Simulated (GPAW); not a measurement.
Crystal: HfB.

```xyz
2
Lattice="0.0000 2.3100 2.3100 2.3100 0.0000 2.3100 2.3100 2.3100 0.0000" Properties=species:S:1:pos:R:3 pbc="T T T"
Hf    2.3100    2.3100    2.3100
B     0.0000    0.0000    0.0000
```

```yaml
Program: GPAW 26.7.0
Task: relaxation of cell and atoms
Functional: PBEsol
Dispersion: D4
Potentials_or_basis: PAW data sets generated in the run's folder for this functional
Cutoff: 800 eV
Basis: pw
k_mesh: 10 × 10 × 10
Occupations: fermi-dirac, width 0.05 eV
Spin: no spin polarisation
```

At the start: pressure 23.0 GPa; volume 12.33 Å³/atom.

Where does the relaxation end?

Over 4 steps the energy falls by 87.8 meV/atom and the volume is 13.65 Å³/atom (+10.7 %); space group Fm-3m (No. 225, to 0.05 Å).

The path:
| step | energy change (eV) | largest force (eV/Å) | pressure (GPa) | volume (Å³) |
| --- | --- | --- | --- | --- |
| 1 | 0.0000 | 0.0000 | 23.00 | 24.65 |
| 2 | -0.1075 | 0.0000 | 13.46 | 25.61 |
| 3 | -0.1751 | 0.0000 | 1.07 | 27.15 |
| 4 | -0.1756 | 0.0000 | 0.06 | 27.30 |

Final structure:
```
Hf B
1.0
     0.00000    2.38993    2.38993
     2.38993    0.00000    2.38993
     2.38993    2.38993    0.00000
Hf B
1 1
Cartesian
  2.3899 2.3899 2.3899
  0.0000 0.0000 0.0000
```

Caveat: the real-space grid changes only in steps as the cell moves; pairwise dispersion overbinds metals, which lowers pressure and volume.

Time and hardware: the PBEsol+D4 cell relaxation behind this (2 atoms in its input) took 2.4 min of wall time on one thread of Arm Neoverse V2. The host was shared, so the time is rough.
